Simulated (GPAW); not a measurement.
Runs of GPAW 26.7.0 on Cd2S. The structure is trigonal, space group P3m1 (No. 156). Conventional cell: a = 3.963 Å, b = 3.963 Å, c = 5.809 Å, α = 90.00°, β = 90.00°, γ = 120.00°. Around Cd (site symmetry 3m) lie 1 S at 2.52 Å. Cd (site symmetry 3m) has 3 S at 2.60 Å as nearest neighbours. Around S (site symmetry 3m) lie 4 Cd at 2.52 to 2.60 Å. The cell comes from a database or a generator and needn't be the stable form of this composition.

```csv
cell,target pressure,gap on the mesh (eV),pressure (GPa),largest force (eV/Å)
relaxed to 2 GPa,2 GPa,0.28,2.0,-
relaxed,-,0.23,0.0,0.01
relaxed to 10 GPa,10 GPa,none,9.9,0.01
relaxed to 5 GPa,5 GPa,(a),5.0,0.01
relaxed to 30 GPa,30 GPa,none,29.9,0.02
relaxed to 20 GPa,20 GPa,none,20.0,0.02
```

Alike in all rows: task relaxation of cell and atoms; level PBEsol; potentials or basis PAW data sets generated in the run's folder for this functional, pw; no spin polarisation; k mesh 6 × 6 × 4; cutoff (eV) 600; smearing fermi-dirac 0.05 eV.

**Question.** Estimate the missing entries.

**Answer.** (a) 0.29.

Caveats: the real-space grid changes only in steps as the cell moves.

A k mesh can miss the band edges, and the runs leave out spin-orbit coupling on Cd.

A gap of «none» marks a metal or a gap under the smearing width.

Time and hardware: 6 timed runs behind this (PBEsol cell relaxation; inputs of 3 atoms) took 2.1 to 2.8 min of wall time each (median 2.4 min), on one thread of AMD EPYC 9R45 (Zen 5). The hosts were shared with other jobs, which can slow a run.
